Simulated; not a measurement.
**C on Ti (001)**

This session takes Ti and sets out to compare the adsorption sites of C.

Method: DFT r2SCAN, scalar-relativistic, plane waves, PAW.

3 further runs of the same task are left out: 3 set aside as unsound or not needed. Runs told in other sessions of the task aren't counted.

## 1. The structure to begin with

It takes space group P-6m2 (No. 187, hexagonal). The conventional cell has a = 2.936 Å, b = 2.936 Å, c = 21.636 Å, α = 90.00°, β = 90.00°, γ = 120.00°. Around Ti (site symmetry 3m) lie 9 Ti at 2.79 to 2.94 Å. Around Ti (site symmetry -6m2) lie 12 Ti at 2.79 to 2.94 Å.

Coordinates:

```cif
data_structure
_symmetry_space_group_name_H-M 'P 1'
_symmetry_Int_Tables_number 1
_cell_length_a 2.9358
_cell_length_b 2.9358
_cell_length_c 21.6362
_cell_angle_alpha 90.000
_cell_angle_beta 90.000
_cell_angle_gamma 120.000
_cell_volume 161.50
loop_
_atom_site_label
_atom_site_type_symbol
_atom_site_fract_x
_atom_site_fract_y
_atom_site_fract_z
_atom_site_occupancy
Ti1 Ti 0.33333 0.66667 0.39286 1
Ti2 Ti 0.66667 0.33333 0.49509 1
Ti3 Ti 0.33333 0.66667 0.59728 1
```

Miller indices refer to the conventional cell of the relaxed bulk, P6_3/mmc (No. 194): a = 2.936 Å, b = 2.936 Å, c = 4.636 Å, α = 90.00°, β = 90.00°, γ = 120.00°.

It is a (001) slab, 4.6 Å thick as cut, with 17 Å of vacuum; its outer planes are Ti (top) and Ti (bottom). An earlier relaxation, lower half held, gave -7511.0018 eV, work function 4.52 eV.

## 2. C put at a top (Ti) site

Input file input.yaml:

```yaml
crystal:
  lattice:
    - [2.9357969418, 0.0, 0.0]
    - [-1.4678984709, 2.5424747319, 0.0]
    - [0.0, 0.0, 23.6361929095]
  atoms:
    - { symbol: Ti, position: [0.3333333333, 0.6666666667, 0.3596179821] }
    - { symbol: Ti, position: [0.6666666667, 0.3333333333, 0.4531964186] }
    - { symbol: Ti, position: [0.3333333333, 0.6666666667, 0.5467425955] }
    - { symbol: C, position: [0.3333333333, 0.6666666667, 0.6465894706] }
basis:
  ecutwfc: 500
kpoints:
  mp_grid: { grid: [12, 12, 1] }
hamiltonian:
  xc: r2scan
scf:
  occupations: { method: gaussian, width: 0.1 }
output:
  forces: true
  eigenvalues: true
relax:
  adjacent_minimum: "off"
  f_tol: 0.03
  max_steps: 70
  constraints: [{ sites: [0] }]
efield:
  axis: 3
  dipole_correction: true
  ramp_width: 0.04
```

Run with:

```console
$ dft run input.yaml --threads 2 --pin off --max-ram 5120MiB --backend cpu --events-out ev --progress --plain --runs-dir out
```

What it wrote:

```text
Warning: RAYON_NUM_THREADS=2 ignored (pool sized by the plan → 2); use --threads N
Engine: dft, aarch64-unknown-linux-gnu
Pseudopotentials: kind: paw
Pseudopotential: Ti, paw, valence charge 12, recommended cutoff 500 eV (meta_gga), Ti.paw
Pseudopotential: C, paw, valence charge 4, recommended cutoff 500 eV (meta_gga), C.paw
Functional definition: r2SCAN
  parameter k0 = 0.174
  parameter k1 = 0.065
  parameter a1 = 4.9479
  exchange = r2scan_x(k0 = k0, k1 = k1, a1 = a1)
  correlation = r2scan_c
Crystal: 4 atoms, lattice volume = 176.425 Å³
Basis set: ecut = 500 eV, 4539 PW (Γ), exchange–correlation on 96×96×720 points (64 copies of the dense FFT grid, shifted against one another)
Bands: 24, of which v1, the nominal top of the filled ones, is band 20 counted from 1 (19 counted from 0)
Symmetry: 6 space group operations
Space group: P3m1 (ITA 156), of the structure as read, at distance tolerance 5.6e-5 Å
k-points: 19 of 144 (time reversal used)
Non-local potential: Ti, projectors of the file, l = 0: 3, l = 1: 2, l = 2: 3, l = 3: 1
Non-local potential: C, projectors of the file, l = 0: 2, l = 1: 2, l = 2: 1
PAW form: soft (Blöchl's): semilocal exchange-correlation on the pseudo side does not see the compensation charge
PAW frozen core: Ti, regenerated for the run's functional (the file was generated under x = pbe(κ = 0.804, μ = 0.2195149727645171), c = pbe(β = 0.06672455060314922))
PAW frozen core: C, regenerated for the run's functional (the file was generated under x = pbe(κ = 0.804, μ = 0.2195149727645171), c = pbe(β = 0.06672455060314922))
PAW one-centre angular grid: Ti, 590 points (default); XC on 160 Gauss nodes
PAW one-centre angular grid: C, 302 points (default); XC on 239 of its mesh's 2573 points in the sphere
Initial density: superposition of atomic densities (neutral atoms: chi_scale 0, normalization atom), corrected by the library's trained network
Initial wavefunctions: pseudopotential atomic-orbital guess
Functional: x = r2scan, c = r2scan; τ floored in thin density (d = 2e-4 eV/Å³)
SCF iter   1: F=—  HF=-7757.872808 eV  |F-HF|=—  |Δ(HF+E_count)|=         —  Δρ=1.77e-2  dr2=8.21e0  dr2_τ=9.17e-2  ethr=1.77e-3  p=-0.166 e·Å  D=-1.70e-1 V/Å  ΔV_dip=4.02 eV  dr2_dipole=4.19e0  V_vac-E_F(+/−)=7.88/3.86 eV  ⟨swp⟩=8.5  Hψ=2325  notcnv=0
efield: sawtooth ramp at fractional position 0.9831 (placed from the atoms, in the widest stretch of the axis that holds none; the zero of the levels goes with the place), width 0.0400; the density the first Hamiltonian is built on has a dipole p = -0.166 e·Å; the dipole correction subtracts the counter field D = -1.70e-1 V/Å, which shifts the + side's vacuum level by +4.02 eV against the − side's; the planar-averaged density in the ramp window peaks in size at 4.9e-5 e/Å³
preconditioner: auto → LDOS  [metal: Δε(μ)=0.039 eV  Ē_g=3.187 eV  σ=0.100 eV  W_gap=0.21  n_scr=16 (ndim 8)  ℏωp=11.2 eV  f_vac=0.557  D(μ)=5.25/eV (n_scr^D=16)  β→1.0]
SCF iter   2: F=—  HF=-7757.808035 eV  |F-HF|=—  |Δ(HF+E_count)|=   6.48e-2  Δρ=8.04e-3  dr2=1.67e-1  dr2_τ=3.61e-2  ethr=1.77e-3  p=-0.094 e·Å  D=-9.68e-2 V/Å  ΔV_dip=2.29 eV  dr2_dipole=2.14e-2  V_vac-E_F(+/−)=7.15/4.87 eV  ⟨swp⟩=3.3  Hψ=1104  notcnv=0  defer=2
SCF iter   3: F=—  HF=-7757.808947 eV  |F-HF|=—  |Δ(HF+E_count)|=   9.12e-4  Δρ=4.54e-3  dr2=1.06e-1  dr2_τ=4.22e-3  ethr=4.18e-4  p=-0.103 e·Å  D=-1.06e-1 V/Å  ΔV_dip=2.50 eV  dr2_dipole=1.12e-2  V_vac-E_F(+/−)=7.16/4.66 eV  ⟨swp⟩=3.6  Hψ=985  notcnv=0  defer=2
SCF iter   4: F=—  HF=-7757.802452 eV  |F-HF|=—  |Δ(HF+E_count)|=   6.49e-3  Δρ=7.73e-4  dr2=2.18e-3  dr2_τ=3.98e-5  ethr=2.64e-4  p=-0.103 e·Å  D=-1.05e-1 V/Å  ΔV_dip=2.49 eV  dr2_dipole=6.04e-4  V_vac-E_F(+/−)=7.19/4.70 eV  ⟨swp⟩=2.5  Hψ=661  notcnv=0  defer=3
SCF iter   5: F=—  HF=-7757.803481 eV  |F-HF|=—  |Δ(HF+E_count)|=   1.03e-3  Δρ=2.69e-4  dr2=2.54e-4  dr2_τ=5.42e-6  ethr=5.44e-6  p=-0.103 e·Å  D=-1.06e-1 V/Å  ΔV_dip=2.50 eV  dr2_dipole=1.11e-6  V_vac-E_F(+/−)=7.19/4.69 eV  ⟨swp⟩=2.7  Hψ=655  notcnv=0  defer=3
SCF iter   6: F=—  HF=-7757.803479 eV  |F-HF|=—  |Δ(HF+E_count)|=   2.17e-6  Δρ=1.16e-4  dr2=1.30e-4  dr2_τ=3.23e-6  ethr=6.35e-7  p=-0.103 e·Å  D=-1.05e-1 V/Å  ΔV_dip=2.49 eV  dr2_dipole=4.61e-5  V_vac-E_F(+/−)=7.19/4.70 eV  ⟨swp⟩=3.5  Hψ=920  notcnv=0  defer=3
SCF iter   7: F=-7757.803475 eV  HF=-7757.803483 eV  |F-HF|=8.33e-6  |Δ(HF+E_count)|=   4.29e-6  Δρ=3.70e-5  dr2=9.17e-6  dr2_τ=2.64e-7  ethr=5.63e-8  p=-0.102 e·Å  D=-1.05e-1 V/Å  ΔV_dip=2.48 eV  dr2_dipole=3.32e-6  V_vac-E_F(+/−)=7.19/4.71 eV  ⟨swp⟩=7.4  Hψ=2119  notcnv=0
SCF 1 converged in 7 iterations: F = -7757.803475 eV  dr2 = 9.17e-6
relax step   1: F+E_penalty+E_count = -7757.80347498 eV  Δ(F+E_penalty+E_count) = +0.000e0 eV  max|allowed force component| = 2.637e0 eV/Å  Δτ_max = 0.0000 Å  (7 SCF iters, dr2 threshold 2.25e-5 eV, accepted)
Initial density: handed on by an earlier stage of this run
Initial wavefunctions: those handed on with the density
SCF iter   1: F=—  HF=-7758.266306 eV  |F-HF|=—  |Δ(HF+E_count)|=         —  Δρ=3.22e-2  dr2=1.77e1  dr2_τ=2.00e0  ethr=3.10e-3  p=-0.102 e·Å  D=-1.05e-1 V/Å  ΔV_dip=2.48 eV  dr2_dipole=6.13e0  V_vac-E_F(+/−)=7.30/4.82 eV  ⟨swp⟩=6.1  Hψ=1718  notcnv=0  defer=1
efield: sawtooth ramp at fractional position 0.9831 (handed on by an earlier solve), width 0.0400; the density the first Hamiltonian is built on has a dipole p = -0.102 e·Å; the dipole correction subtracts the counter field D = -1.05e-1 V/Å, which shifts the + side's vacuum level by +2.48 eV against the − side's; the planar-averaged density in the ramp window peaks in size at 3.6e-6 e/Å³
preconditioner: auto → LDOS  [metal: Δε(μ)=0.030 eV  Ē_g=3.334 eV  σ=0.100 eV  W_gap=0.17  n_scr=16 (ndim 8)  ℏωp=11.2 eV  f_vac=0.559  D(μ)=5.55/eV (n_scr^D=16)  β→1.0]
SCF iter   2: F=—  HF=-7758.400937 eV  |F-HF|=—  |Δ(HF+E_count)|=   1.35e-1  Δρ=1.78e-2  dr2=3.15e0  dr2_τ=1.59e-1  ethr=3.10e-3  p=-0.135 e·Å  D=-1.39e-1 V/Å  ΔV_dip=3.27 eV  dr2_dipole=9.18e-1  V_vac-E_F(+/−)=7.94/4.67 eV  ⟨swp⟩=2.1  Hψ=863  notcnv=0  defer=2
SCF iter   3: F=—  HF=-7758.389843 eV  |F-HF|=—  |Δ(HF+E_count)|=   1.11e-2  Δρ=5.20e-3  dr2=2.10e-1  dr2_τ=2.15e-3  ethr=3.10e-3  p=-0.119 e·Å  D=-1.22e-1 V/Å  ΔV_dip=2.87 eV  dr2_dipole=4.59e-2  V_vac-E_F(+/−)=7.56/4.68 eV  ⟨swp⟩=2.2  Hψ=654  notcnv=0  defer=1
SCF iter   4: F=—  HF=-7758.387072 eV  |F-HF|=—  |Δ(HF+E_count)|=   2.77e-3  Δρ=1.29e-3  dr2=2.64e-2  dr2_τ=2.93e-4  ethr=5.24e-4  p=-0.119 e·Å  D=-1.22e-1 V/Å  ΔV_dip=2.89 eV  dr2_dipole=7.19e-3  V_vac-E_F(+/−)=7.57/4.68 eV  ⟨swp⟩=2.3  Hψ=628  notcnv=0  defer=1
SCF iter   5: F=—  HF=-7758.387089 eV  |F-HF|=—  |Δ(HF+E_count)|=   1.73e-5  Δρ=8.01e-4  dr2=9.05e-3  dr2_τ=6.27e-5  ethr=6.61e-5  p=-0.117 e·Å  D=-1.20e-1 V/Å  ΔV_dip=2.84 eV  dr2_dipole=4.17e-3  V_vac-E_F(+/−)=7.52/4.68 eV  ⟨swp⟩=2.0  Hψ=581  notcnv=0  defer=1
SCF iter   6: F=—  HF=-7758.387044 eV  |F-HF|=—  |Δ(HF+E_count)|=   4.50e-5  Δρ=3.29e-4  dr2=1.56e-3  dr2_τ=6.20e-6  ethr=2.26e-5  p=-0.116 e·Å  D=-1.19e-1 V/Å  ΔV_dip=2.82 eV  dr2_dipole=5.51e-4  V_vac-E_F(+/−)=7.50/4.69 eV  ⟨swp⟩=1.3  Hψ=474  notcnv=0  defer=1
SCF iter   7: F=-7758.387021 eV  HF=-7758.387022 eV  |F-HF|=1.12e-6  |Δ(HF+E_count)|=   2.22e-5  Δρ=4.72e-5  dr2=5.95e-6  dr2_τ=4.51e-7  ethr=2.50e-7  p=-0.116 e·Å  D=-1.19e-1 V/Å  ΔV_dip=2.80 eV  dr2_dipole=2.87e-8  V_vac-E_F(+/−)=7.49/4.69 eV  ⟨swp⟩=7.3  Hψ=2219  notcnv=0
SCF 2 converged in 7 iterations: F = -7758.387021 eV  dr2 = 5.95e-6
relax step   2: F+E_penalty+E_count = -7758.38702077 eV  Δ(F+E_penalty+E_count) = -5.835e-1 eV  max|allowed force component| = 2.768e-1 eV/Å  Δτ_max = 0.1947 Å  (7 SCF iters, dr2 threshold 1.00e-4 eV, accepted)
SCF iter   1: F=—  HF=-7757.862532 eV  |F-HF|=—  |Δ(HF+E_count)|=         —  Δρ=1.84e-2  dr2=3.21e0  dr2_τ=1.61e0  ethr=3.10e-3  p=-0.116 e·Å  D=-1.19e-1 V/Å  ΔV_dip=2.80 eV  dr2_dipole=8.20e-1  V_vac-E_F(+/−)=7.55/4.75 eV  ⟨swp⟩=6.2  Hψ=1623  notcnv=0  defer=2
efield: sawtooth ramp at fractional position 0.9831 (handed on by an earlier solve), width 0.0400; the density the first Hamiltonian is built on has a dipole p = -0.116 e·Å; the dipole correction subtracts the counter field D = -1.19e-1 V/Å, which shifts the + side's vacuum level by +2.80 eV against the − side's; the planar-averaged density in the ramp window peaks in size at 3.6e-6 e/Å³
preconditioner: auto → LDOS  [metal: Δε(μ)=0.040 eV  Ē_g=3.207 eV  σ=0.100 eV  W_gap=0.22  n_scr=16 (ndim 8)  ℏωp=11.2 eV  f_vac=0.570  D(μ)=5.31/eV (n_scr^D=16)  β→1.0]
SCF iter   2: F=—  HF=-7758.409955 eV  |F-HF|=—  |Δ(HF+E_count)|=   5.47e-1  Δρ=9.82e-3  dr2=1.49e0  dr2_τ=4.36e-2  ethr=3.10e-3  p=-0.108 e·Å  D=-1.11e-1 V/Å  ΔV_dip=2.62 eV  dr2_dipole=5.07e-1  V_vac-E_F(+/−)=7.37/4.74 eV  ⟨swp⟩=2.6  Hψ=860  notcnv=0  defer=2
SCF iter   3: F=—  HF=-7758.392124 eV  |F-HF|=—  |Δ(HF+E_count)|=   1.78e-2  Δρ=2.97e-3  dr2=1.52e-1  dr2_τ=5.20e-4  ethr=3.10e-3  p=-0.110 e·Å  D=-1.13e-1 V/Å  ΔV_dip=2.67 eV  dr2_dipole=6.63e-2  V_vac-E_F(+/−)=7.39/4.72 eV  ⟨swp⟩=2.0  Hψ=506  notcnv=0  defer=2
SCF iter   4: F=—  HF=-7758.391937 eV  |F-HF|=—  |Δ(HF+E_count)|=   1.87e-4  Δρ=1.40e-3  dr2=1.24e-2  dr2_τ=3.73e-4  ethr=3.80e-4  p=-0.114 e·Å  D=-1.17e-1 V/Å  ΔV_dip=2.77 eV  dr2_dipole=2.43e-3  V_vac-E_F(+/−)=7.46/4.69 eV  ⟨swp⟩=1.9  Hψ=612  notcnv=0  defer=2
SCF iter   5: F=—  HF=-7758.391073 eV  |F-HF|=—  |Δ(HF+E_count)|=   8.65e-4  Δρ=3.24e-4  dr2=8.25e-4  dr2_τ=1.29e-5  ethr=3.11e-5  p=-0.114 e·Å  D=-1.17e-1 V/Å  ΔV_dip=2.76 eV  dr2_dipole=6.79e-6  V_vac-E_F(+/−)=7.45/4.69 eV  ⟨swp⟩=2.1  Hψ=638  notcnv=0  defer=2
SCF iter   6: F=—  HF=-7758.391013 eV  |F-HF|=—  |Δ(HF+E_count)|=   5.96e-5  Δρ=9.92e-5  dr2=1.15e-4  dr2_τ=9.25e-7  ethr=2.06e-6  p=-0.114 e·Å  D=-1.17e-1 V/Å  ΔV_dip=2.76 eV  dr2_dipole=2.63e-5  V_vac-E_F(+/−)=7.44/4.68 eV  ⟨swp⟩=2.5  Hψ=708  notcnv=0  defer=2
SCF iter   7: F=-7758.391014 eV  HF=-7758.391018 eV  |F-HF|=3.40e-6  |Δ(HF+E_count)|=   4.84e-6  Δρ=2.78e-5  dr2=4.01e-6  dr2_τ=1.12e-7  ethr=1.20e-8  p=-0.114 e·Å  D=-1.17e-1 V/Å  ΔV_dip=2.76 eV  dr2_dipole=1.30e-6  V_vac-E_F(+/−)=7.44/4.68 eV  ⟨swp⟩=7.6  Hψ=2372  notcnv=0
SCF 3 converged in 7 iterations: F = -7758.391014 eV  dr2 = 4.01e-6
relax step   3: F+E_penalty+E_count = -7758.39101433 eV  Δ(F+E_penalty+E_count) = -3.994e-3 eV  max|allowed force component| = 1.778e-1 eV/Å  Δτ_max = 0.1928 Å  (7 SCF iters, dr2 threshold 4.79e-6 eV, accepted)
[... 11 lines left out ...]
relax step   4: F+E_penalty+E_count = -7758.40003084 eV  Δ(F+E_penalty+E_count) = -9.017e-3 eV  max|allowed force component| = 2.512e-2 eV/Å  Δτ_max = 0.0744 Å  (7 SCF iters, dr2 threshold 1.97e-6 eV, accepted)
iter 1 solved again at ethr=1.37e-9 eV; its pass at ethr=3.10e-3 eV (dr2=5.46e-7 eV) is discarded
SCF iter   1: F=—  HF=-7758.400031 eV  |F-HF|=—  |Δ(HF+E_count)|=         —  Δρ=1.27e-5  dr2=5.48e-7  dr2_τ=2.77e-8  ethr=1.37e-9  p=-0.115 e·Å  D=-1.18e-1 V/Å  ΔV_dip=2.78 eV  dr2_dipole=6.98e-8  V_vac-E_F(+/−)=7.46/4.68 eV  ⟨swp⟩=1.0  Hψ=1368  notcnv=0
efield: sawtooth ramp at fractional position 0.9831 (handed on by an earlier solve), width 0.0400; the density the first Hamiltonian is built on has a dipole p = -0.115 e·Å; the dipole correction subtracts the counter field D = -1.18e-1 V/Å, which shifts the + side's vacuum level by +2.78 eV against the − side's; the planar-averaged density in the ramp window peaks in size at 9.0e-7 e/Å³
preconditioner: auto → LDOS  [metal: Δε(μ)=0.013 eV  Ē_g=3.222 eV  σ=0.100 eV  W_gap=0.07  n_scr=16 (ndim 8)  ℏωp=11.2 eV  f_vac=0.567  D(μ)=5.73/eV (n_scr^D=18)  β→1.0]
SCF iter   2: F=—  HF=-7758.400031 eV  |F-HF|=—  |Δ(HF+E_count)|=   5.28e-8  Δρ=8.27e-6  dr2=1.57e-7  dr2_τ=8.69e-9  ethr=1.37e-9  p=-0.115 e·Å  D=-1.18e-1 V/Å  ΔV_dip=2.78 eV  dr2_dipole=8.08e-11  V_vac-E_F(+/−)=7.46/4.68 eV  ⟨swp⟩=2.0  Hψ=774  notcnv=0
SCF iter   3: F=-7758.400031 eV  HF=-7758.400031 eV  |F-HF|=5.14e-9  |Δ(HF+E_count)|=   1.48e-8  Δρ=2.60e-6  dr2=1.82e-8  dr2_τ=6.92e-10  ethr=2.50e-10  p=-0.115 e·Å  D=-1.18e-1 V/Å  ΔV_dip=2.78 eV  dr2_dipole=2.28e-12  V_vac-E_F(+/−)=7.46/4.68 eV  ⟨swp⟩=5.4  Hψ=1724  notcnv=0
SCF 5 converged in 3 iterations: F = -7758.400031 eV  dr2 = 1.82e-8
relax step   5: F+E_penalty+E_count = -7758.40003133 eV  Δ(F+E_penalty+E_count) = -4.886e-7 eV  max|allowed force component| = 2.506e-2 eV/Å  Δτ_max = 0.0000 Å  (3 SCF iters, accepted)
iter 1 solved again at ethr=4.59e-11 eV; its pass at ethr=3.10e-3 eV (dr2=1.84e-8 eV) is discarded
SCF iter   1: F=—  HF=-7758.400031 eV  |F-HF|=—  |Δ(HF+E_count)|=         —  Δρ=2.60e-6  dr2=1.82e-8  dr2_τ=6.93e-10  ethr=4.59e-11  p=-0.115 e·Å  D=-1.18e-1 V/Å  ΔV_dip=2.78 eV  dr2_dipole=2.29e-12  V_vac-E_F(+/−)=7.46/4.68 eV  ⟨swp⟩=1.3  Hψ=2543  notcnv=0
efield: sawtooth ramp at fractional position 0.9831 (kept from the solve that this one continues, or follows in the run), width 0.0400; the density the first Hamiltonian is built on has a dipole p = -0.115 e·Å; the dipole correction subtracts the counter field D = -1.18e-1 V/Å, which shifts the + side's vacuum level by +2.78 eV against the − side's; the planar-averaged density in the ramp window peaks in size at 8.8e-7 e/Å³
SCF iter   2: F=-7758.400031 eV  HF=-7758.400031 eV  |F-HF|=6.35e-9  |Δ(HF+E_count)|=   4.50e-9  Δρ=1.63e-6  dr2=1.13e-8  dr2_τ=2.86e-10  ethr=4.56e-11  p=-0.115 e·Å  D=-1.18e-1 V/Å  ΔV_dip=2.78 eV  dr2_dipole=8.73e-13  V_vac-E_F(+/−)=7.46/4.68 eV  ⟨swp⟩=4.3  Hψ=1468  notcnv=0
SCF 6 converged in 2 iterations: F = -7758.400031 eV  dr2 = 1.13e-8
SCF converged after 2 iterations
Free energy (F): -7758.400031 eV
Harris-Foulkes:  -7758.400031 eV  (|F-HF|=6.35e-9)
Internal energy: -7758.371362 eV  (E = F + TS)
E sigma→0 (E₀):  -7758.385697 eV
Entropy (-TS):   -0.028670 eV (-7.167 meV/atom)
Fermi energy:    0.283366 eV
Dipole field:    D = -0.117575 V/Å  (p = -0.114634 e·Å, saw-weighted, corrected)
Work function:   Φ+ = 7.4626 eV   Φ− = 4.6836 eV
Levels:          The Fermi level and band energies are counted from a zero that moves with the ramp; work functions are not
--- Per-component energies (eV) ---
  E_band       = -995.040926
  E_kinetic    = 891.576059
  E_local      = -37813.126168  (includes V_loc(G=0)·N_el)
  E_nonlocal   = 51.749171
  E_hartree    = 18424.349584
  E_xc         = -319.823069
  E_vxc        = -455.503441  (∫ρ·V_xc dr)
  E_paw        = -3270.053014  (= ΣΔE_a)
  E_vpaw       = -546.087883  (= ΣTr[D̂ρ^β])
  E_aug_tail   = 0.000273  (compensation charges beyond the density's cutoff)
  E_vtau       = 31.134922  (kinetic-family band-sum trace: ∫τ·v_τ [+ j·A + Jᵃ·Aᵃ] dr)
  E_efield     = 0.006739  (sawtooth field / dipole correction)
  E_vefield    = -3.496067  (∫n·V_field dr)
  E_ewald      = 14277.734209
  E_core_change = -0.785145  (= ΣΔE_core)
  E_smearing   = -0.028670  (= −TS)
  E_closure    = 0.000000  (closes the sum)
  Σ components = -7758.400031   (vs F -7758.400031, Δ=0.00e0)
--- Forces (eV/Å), atoms counted from 1 ---
  atom   1  Ti    -0.00000000    -0.00000000    -0.00819650
  atom   2  Ti     0.00000000     0.00000000    -0.02063671
  atom   3  Ti     0.00000000    -0.00000000     0.02514292
  atom   4  C      0.00000000     0.00000000     0.00371451
  max |Σ_I F_I| component: 2.42e-5 eV/Å
--- Band table (eV; the first three rows and the last of 19) ---
  k-point 0: bands = ["-58.9289", "-58.6958", "-58.3368", "-34.3507", "-33.8501", "-33.8358", "-33.8358", "-33.6283", "-33.6283", "-33.4669", "-33.3235", "-33.3235", "-10.2762", "-5.5178", "-3.8031", "-2.5170", "-0.9672", "0.2292", "1.1071", "1.1071", "1.2366", "1.2366", "1.2992", "1.4364"]
  k-point 1: bands = ["-58.9228", "-58.6914", "-58.3319", "-34.3409", "-33.8987", "-33.8445", "-33.8230", "-33.6585", "-33.6350", "-33.4648", "-33.3548", "-33.3308", "-10.1704", "-5.3217", "-3.6229", "-2.3489", "-0.9129", "0.1956", "0.8337", "1.0709", "1.2228", "1.2410", "1.2753", "1.3378"]
  k-point 2: bands = ["-58.9064", "-58.6795", "-58.3186", "-34.3155", "-33.9960", "-33.8683", "-33.8335", "-33.7264", "-33.6534", "-33.4683", "-33.4321", "-33.3506", "-9.8631", "-4.7639", "-3.1272", "-1.9088", "-0.7718", "0.0020", "0.3142", "0.6176", "0.8442", "1.2507", "1.4569", "1.6184"]
  k-point 18: bands = ["-58.8264", "-58.6231", "-58.2545", "-34.2441", "-34.2196", "-34.2046", "-33.9408", "-33.8762", "-33.8354", "-33.6489", "-33.6029", "-33.4477", "-7.7430", "-1.4074", "-1.2921", "-1.2531", "-1.0210", "-0.8834", "-0.7803", "-0.2910", "0.2726", "0.4445", "0.7591", "1.0486"]
--- Relaxed structure (5 steps of the walk, 5 accepted, 0 SCFs on fresh bases) ---
  F+E_penalty+E_count = -7758.40003133 eV   max|allowed force component| = 2.506e-2 eV/Å
  atoms:
    - { symbol: Ti, position: [0.3333333333333333, 0.6666666666666666, 0.3596179821] }
    - { symbol: Ti, position: [0.6666666666666667, 0.33333333333333326, 0.45124715794240156] }
    - { symbol: Ti, position: [0.3333333333333333, 0.6666666666666666, 0.5497945065240027] }
    - { symbol: C, position: [0.3333333333333333, 0.6666666666666666, 0.6333411430264941] }
```

Run time: 44 s. Hardware: 2 threads of Arm Neoverse V2, shared host; peak memory 0.8 GiB.

The steps of the relaxation:

| step | energy from step 1 (eV/cell) | largest force component (eV/Å) |
| --- | --- | --- |
| 1 | 0.0000 | 2.6369 |
| 2 | -0.5835 | 0.2768 |
| 3 | -0.5875 | 0.1778 |
| 4 | -0.5966 | 0.0251 |
| 5 | -0.5966 | 0.0251 |

Step 1 is the start.

The cell repeats along c, and a dipole correction in the vacuum removes the field between the copies.

Atoms 1 (counted from 1; the input counts from 0) are held at their places.

Read from this run: work function 7.46 eV (top face), 4.68 eV (bottom face); dipole along +c -0.115 e·Å per cell.

Plane-averaged electrostatic potential energy of an electron across the slab, counted from the Fermi level:

(z (Å), V (eV)): (2.63, 4.68), (2.89, 4.68), (3.41, 4.68), (3.68, 4.68), (4.20, 4.68), (4.46, 4.68), (4.73, 4.67), (5.25, 4.64), (5.52, 4.61), (6.04, 4.42), (6.30, 4.22), (6.57, 3.85), (7.09, 2.20), (7.35, 0.54), (7.88, -7.06), (8.14, -11.06), (8.67, -12.33), (8.93, -9.53), (9.19, -5.14), (9.72, -1.70), (9.98, -5.17), (10.50, -12.20), (10.77, -12.57), (11.03, -10.51), (11.56, -1.97), (11.82, -0.28), (12.34, -5.49), (12.61, -9.86), (12.87, -12.31), (13.39, -10.04), (13.66, -5.28), (14.18, 1.53), (14.44, -0.12), (14.71, -4.76), (15.23, -4.17), (15.49, 1.42), (16.02, 6.36), (16.28, 6.99), (16.81, 7.38), (17.07, 7.43), (17.33, 7.45), (17.86, 7.46), (18.12, 7.46), (18.65, 7.46), (18.91, 7.46), (19.17, 7.46), (19.70, 7.46), (19.96, 7.46), (20.48, 7.46), (20.75, 7.46)

(Continued in part 2 of 3.)
